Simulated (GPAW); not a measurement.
AgAu3:

```
Au Ag
1.0
     4.12163    0.00000    0.00000
     0.00000    4.12163    0.00000
     0.00000    0.00000    4.12163
Au Ag
3 1
Direct
  0.00000 0.00000 0.50000
  0.00000 0.50000 0.00000
  0.50000 0.00000 0.00000
  0.50000 0.50000 0.50000
```

The cell comes from a database or a generator and needn't be the stable form of this composition.

* Program: GPAW 26.7.0
* Task: relaxation of cell and atoms
* Functional: PBEsol
* Dispersion: D3(BJ)
* Potentials or basis: PAW data sets generated in the run's folder for this functional
* Cutoff: 600 eV
* Basis: pw
* k mesh: 7 × 7 × 7
* Occupations: fermi-dirac, width 0.05 eV
* Spin: no spin polarisation

At the start: pressure -9.2 GPa; volume 17.50 Å³/atom.

**Question.** How do energy, volume and symmetry change on relaxing?

**Answer.** Over 4 steps the energy falls by 32.2 meV/atom and the volume is 16.48 Å³/atom (-5.8 %); space group Pm-3m (No. 221, to 0.05 Å).

Step by step:
```csv
step,energy change (eV),largest force (eV/Å),pressure (GPa),volume (Å³)
1,0.0000,0.0000,-9.23,70.02
2,-0.0401,0.0000,-7.86,69.27
3,-0.1265,0.0000,1.42,65.38
4,-0.1286,0.0000,-0.15,65.93
```

Final structure:
```xyz
4
Lattice="4.0398 0.0000 0.0000 0.0000 4.0398 0.0000 0.0000 0.0000 4.0398" Properties=species:S:1:pos:R:3 pbc="T T T"
Au    0.0000    0.0000    2.0199
Au    0.0000    2.0199    0.0000
Au    2.0199    0.0000    0.0000
Ag    2.0199    2.0199    2.0199
```

Caveat: with this Au data set, volumes or pressures lay over 1.5 % or 2 GPa off other programs in two to four cells of ten; the real-space grid changes only in steps as the cell moves; pairwise dispersion overbinds metals, which lowers pressure and volume.

Cost: the PBEsol+D3(BJ) cell relaxation behind this (4 atoms in its input) took 3 min of wall time on one thread of Arm Neoverse V1. The host was shared, so the time is rough.
